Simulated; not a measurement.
# Cd: energies, forces and stress near the listed structure, part 2 of 2

Aim: see how energy, forces, stress and gap of Cd answer to random distortions, further strains and shifts, swapped elements, distortions that keep the symmetry. Nothing is relaxed unless a step says so.

DFT PBEsol, scalar-relativistic, plane waves, PAW. The steps go on from the part before.

## Step 9: Changing settings: occupations.method tetrahedron, width left out

input.yaml

```yaml
crystal:
  lattice:
    - [0.0, 2.1916872235, 2.1916872235]
    - [2.1916872235, 0.0, 2.1916872235]
    - [2.1916872235, 2.1916872235, 0.0]
  atoms:
    - { symbol: Cd, position: [0.0, 0.0, 0.0] }
basis:
  ecutwfc: 420
kpoints:
  mp_grid: { grid: [16, 16, 16] }
hamiltonian:
  xc: pbesol
scf:
  occupations: { method: tetrahedron }
output:
  forces: true
  eigenvalues: true
  stress: true
```

Started as:

```console
$ dft run input.yaml --threads 1 --pin off --max-ram 1331MiB --backend cpu --events-out ev --progress --plain --runs-dir out
```

Standard output (excerpt; [...] marks lines left out):

```text
Warning: output.forces, output.stress, relax.cell or npt_langevin: where a Kohn–Sham band that disperses or a degenerate level is filled in part under the method tetrahedron, the forces or the stress that this run publishes need not agree with its energy (scf.occupations.method in the [...]
Warning: RAYON_NUM_THREADS=1 ignored (pool sized by the plan → 1); use --threads N
[...]
Pseudopotentials: kind: paw
Pseudopotential: Cd, paw, valence charge 20, recommended cutoff 420 eV (normal), Cd.paw
Functional definition: PBEsol
[...]
Crystal: 1 atoms, lattice volume = 21.056 Å³
Basis set: ecut = 420 eV, 411 PW (Γ), exchange–correlation on 48×48×48 points (8 copies of the dense FFT grid, shifted against one another)
Bands: 14, of which v1, the nominal top of the filled ones, is band 10 counted from 1 (9 counted from 0)
Symmetry: 48 space group operations
Space group: Fm-3m (ITA 225), of the structure as read, at distance tolerance 2.8e-5 Å
k-points: 145 of 4096
[...]
SCF iter   1: F=—  HF=-8184.046312 eV  |F-HF|=—  |Δ(HF+E_count)|=         —  Δρ=5.92e-3  dr2=5.89e-3  ethr=1.77e-3  ⟨swp⟩=5.0  Hψ=10946  notcnv=0
[...]
SCF iter   5: F=-8184.044407 eV  HF=-8184.044407 eV  |F-HF|=1.77e-10  |Δ(HF+E_count)|=   1.56e-7  Δρ=2.70e-6  dr2=4.95e-10  ethr=5.00e-10  ⟨swp⟩=3.3  Hψ=5614  notcnv=0
[...]
SCF converged after 5 iterations
Stability not checked: this state was not tested for a lower state beside it, because cold or Methfessel-Paxton smearing, or corrected tetrahedra, fill the levels in a way that the test cannot read (fill_not_monotonic; see scf.lower_state_search)
Free energy (F): -8184.044407 eV
[...]
E sigma→0 (E₀):  -8184.044407 eV
Fermi energy:    14.923134 eV
[...]
--- Forces (eV/Å), atoms counted from 1 ---
  atom   1  Cd    -0.00000000     0.00000000     0.00000000
[...]
--- Stress (GPa, compression-positive) ---
       -0.166678       0.000000       0.000000
       -0.000000      -0.166678      -0.000000
       -0.000000      -0.000000      -0.166678
  P = ⅓ Tr σ = -0.1667 GPa (-1.667 kbar)
--- Band table (eV; the first three rows and the last of 145) ---
  k-point 0: bands = ["-87.9481", "-49.0068", "-49.0068", "-49.0068", "5.7788", "5.7788", "5.7788", "5.8522", "6.2754", "6.2754", "28.1898", "29.8874", "29.8874", "29.8874"]
[...]
```

It took 1.2 s on 1 thread of an x86-64 CPU, shared host; peak memory 0.36 GiB.

| run | ending | energy change | pressure (GPa) | gap (eV) | force (eV/Å) | cycles | time |
| --- | --- | --- | --- | --- | --- | --- | --- |
| step 8 | converged | 0 | -0.2 | 0.00 | 0.00 | 6 | 1.5 s |
| variant | converged | -2.7 meV/atom (σ→0) | -0.2 | 0.00 | 0.00 | 5 | 1.2 s |

Changing the smearing moves the energy by -2.7 meV/atom (σ→0 values). Cost: 5 SCF cycles against 6.

## Step 10: A change within the space group

What differs from the listed cell: strain xx, yy, zz, yz, xz, xy = -3.3, -3.3, -3.3, +0.0, +0.0, +0.0 %.

input.yaml

```yaml
crystal:
  lattice:
    - [0.0, 2.1459933386, 2.1459933386]
    - [2.1459933386, 0.0, 2.1459933386]
    - [2.1459933386, 2.1459933386, 0.0]
  atoms:
    - { symbol: Cd, position: [0.0, 0.0, 0.0] }
basis:
  ecutwfc: 420
kpoints:
  mp_grid: { grid: [16, 16, 16] }
hamiltonian:
  xc: pbesol
scf:
  occupations: { method: gaussian, width: 0.1 }
output:
  forces: true
  stress: true
  eigenvalues: true
  populations: true
```

Started as:

```console
$ dft run input.yaml --threads 1 --pin off --max-ram 1331MiB --backend cpu --events-out ev --progress --plain --runs-dir out
```

Standard output (excerpt; [...] marks lines left out):

```text
Warning: RAYON_NUM_THREADS=1 ignored (pool sized by the plan → 1); use --threads N
[...]
[... 3 set-up lines as earlier in the session ...]
[...]
Crystal: 1 atoms, lattice volume = 19.766 Å³
Basis set: ecut = 420 eV, 387 PW (Γ), exchange–correlation on 48×48×48 points (8 copies of the dense FFT grid, shifted against one another)
Bands: 14, of which v1, the nominal top of the filled ones, is band 10 counted from 1 (9 counted from 0)
[... 1 set-up line as earlier in the session ...]
Space group: Fm-3m (ITA 225), of the structure as read, at distance tolerance 2.7e-5 Å
k-points: 145 of 4096
[...]
SCF iter   1: F=—  HF=-8184.031272 eV  |F-HF|=—  |Δ(HF+E_count)|=         —  Δρ=6.25e-3  dr2=6.30e-3  ethr=1.77e-3  ⟨swp⟩=5.0  Hψ=10171  notcnv=0
[...]
SCF iter   6: F=-8184.029143 eV  HF=-8184.029143 eV  |F-HF|=1.46e-11  |Δ(HF+E_count)|=  9.19e-11  Δρ=4.60e-7  dr2=2.59e-11  ethr=3.41e-12  ⟨swp⟩=1.1  Hψ=6162  notcnv=0
[...]
SCF converged after 6 iterations
Free energy (F): -8184.029143 eV
[...]
E sigma→0 (E₀):  -8184.027678 eV
Entropy (-TS):   -0.002929 eV (-2.929 meV/atom)
Fermi energy:    16.241034 eV
[...]
--- Forces (eV/Å), atoms counted from 1 ---
  atom   1  Cd    -0.00000000    -0.00000000     0.00000000
[...]
--- Stress (GPa, compression-positive) ---
        3.941912       0.000000       0.000000
        0.000000       3.941912      -0.000000
        0.000000      -0.000000       3.941912
  P = ⅓ Tr σ = 3.9419 GPa (39.419 kbar)
--- Band table (eV; the first three rows and the last of 145) ---
  k-point 0: bands = ["-86.8220", "-47.8739", "-47.8739", "-47.8739", "6.6242", "6.8532", "6.8532", "6.8532", "7.4220", "7.4220", "29.5718", "31.6909", "31.6909", "31.6909"]
[...]
--- Löwdin populations: 1 site ---
  site symbol       q [e]
     0     Cd     19.4751
  spilling = 0.026247 (of n_electrons = 20.000000)
```

It took 1.7 s on 1 thread of an x86-64 CPU, shared host; peak memory 0.35 GiB.

Site by site:

```
atom  Löwdin electrons
 Cd1             19.48
```

The Löwdin counts miss 0.52 of the 20 electrons, which the atomic orbitals do not span, so they are no charges.

## Step 11: Random moves and strain, cell strained

What differs from the listed cell: strain xx, yy, zz, yz, xz, xy = -2.0, -1.1, -1.7, +0.0, -0.3, -0.2 %.

input.yaml

```yaml
crystal:
  lattice:
    - [-0.0121998236, 2.1951475371, 2.1818386386]
    - [2.1676646617, -0.0047024775, 2.1743412924]
    - [2.1694391815, 2.1894247107, -0.0064769973]
  atoms:
    - { symbol: Cd, position: [0.0, 0.0, 0.0] }
basis:
  ecutwfc: 420
kpoints:
  mp_grid: { grid: [14, 14, 14] }
hamiltonian:
  xc: pbesol
scf:
  occupations: { method: gaussian, width: 0.1 }
output:
  forces: true
  stress: true
  eigenvalues: true
```

Started as:

```console
$ dft run input.yaml --threads 1 --pin off --max-ram 1331MiB --backend cpu --events-out ev --progress --plain --runs-dir out
```

Standard output (excerpt; [...] marks lines left out):

```text
Warning: RAYON_NUM_THREADS=1 ignored (pool sized by the plan → 1); use --threads N
[...]
[... 3 set-up lines as earlier in the session ...]
[...]
Crystal: 1 atoms, lattice volume = 20.821 Å³
Basis set: ecut = 420 eV, 411 PW (Γ), exchange–correlation on 48×48×48 points (8 copies of the dense FFT grid, shifted against one another)
Bands: 14, of which v1, the nominal top of the filled ones, is band 10 counted from 1 (9 counted from 0)
Symmetry: 2 space group operations
Space group: P-1 (ITA 2), of the structure as read, at distance tolerance 2.8e-5 Å
k-points: 1376 of 2744
[...]
SCF iter   1: F=—  HF=-8184.056339 eV  |F-HF|=—  |Δ(HF+E_count)|=         —  Δρ=5.86e-3  dr2=5.79e-3  ethr=1.77e-3  ⟨swp⟩=5.0  Hψ=97355  notcnv=0
[...]
SCF iter   6: F=-8184.054405 eV  HF=-8184.054405 eV  |F-HF|=2.27e-11  |Δ(HF+E_count)|=  6.09e-11  Δρ=4.69e-7  dr2=3.01e-11  ethr=1.99e-12  ⟨swp⟩=1.1  Hψ=58276  notcnv=0
[...]
SCF converged after 6 iterations
Free energy (F): -8184.054405 eV
[...]
E sigma→0 (E₀):  -8184.054079 eV
Entropy (-TS):   -0.000652 eV (-0.652 meV/atom)
Fermi energy:    15.122006 eV
[...]
--- Forces (eV/Å), atoms counted from 1 ---
  atom   1  Cd     0.00000000     0.00000000     0.00000000
[...]
--- Stress (GPa, compression-positive) ---
        0.811633       0.184441       0.290298
        0.184441      -0.089050       0.006489
        0.290298       0.006489       0.480646
  P = ⅓ Tr σ = 0.4011 GPa (4.011 kbar)
--- Band table (eV; the first three rows and the last of 1376) ---
  k-point 0: bands = ["-87.7523", "-48.8108", "-48.8103", "-48.8092", "5.9426", "5.9626", "5.9835", "5.9903", "6.4605", "6.4883", "28.4244", "30.0687", "30.2076", "30.3407"]
[...]
```

It took 12 s on 1 thread of an x86-64 CPU, shared host; peak memory 0.68 GiB.

## Step 12: The same system, input altered

input.yaml, as its differences from that of step 11:

```diff
@@ -15,5 +15,8 @@
   occupations: { method: gaussian, width: 0.1 }
+  max_iter: 50
 output:
   forces: true
+  eigenvalues: true
   stress: true
-  eigenvalues: true
+magnetization:
+  spin_polarized: 2.5
```

Started as:

```console
$ dft run input.yaml --threads 1 --pin off --max-ram 1331MiB --backend cpu --events-out ev --progress --plain --runs-dir out
```

Standard output:

```text
Error: YAML parse error: error: line 22 column 19: invalid boolean (strict mode expects true/false)
  --> <input>:22:19
   |
20 |   stress: true
21 | magnetization:
22 |   spin_polarized: 2.5
   |                   ^ invalid boolean (strict mode expects true/false)
```

Run time: 0.01 s. Hardware: 1 thread, shared host; peak memory 0.05 GiB.

## Step 13: Reading the log

Nothing was computed: the input was turned down at the start. The line that matters: «line 22 column 19: invalid boolean (strict mode expects true/false)»

The suspect setting: magnetization.spin_polarized is 2.5. The parser can't turn the typed value into what the key holds.

The cure: delete magnetization.spin_polarized (the default then holds).

## Step 14: Results

What follows sums up all 2 parts.

```
step                                                case  energy (meV/atom)  pressure (GPa)  largest force (eV/Å)  gap on the mesh (eV)
   3         one element swapped, cell strained: Cd → Zn                n/a            -9.1                  0.00                  0.00
   7  substitution of an element, cell strained: Cd → Zn                n/a            -6.4                  0.00                  0.00
   8                     a change within the space group               +0.0            -0.2                  0.00                  0.00
  10                     a change within the space group              +14.0             3.9                  0.00                  0.00
  11              random moves and strain, cell strained             -12.4*             0.4                  0.00                  0.00
```

Energies are counted from step 8, with the smearing taken to zero; a star marks another k mesh, which can shift energies by itself, so starred rows don't rank against the others. Other atoms or functionals have another zero of energy (n/a). A gap of 0.00 means none on the mesh at this level.

What this shows: With one atom in the cell, moving it shifts the whole crystal, so no force arises from that. The distorted cells of the listed formula and level show no gap on the mesh.
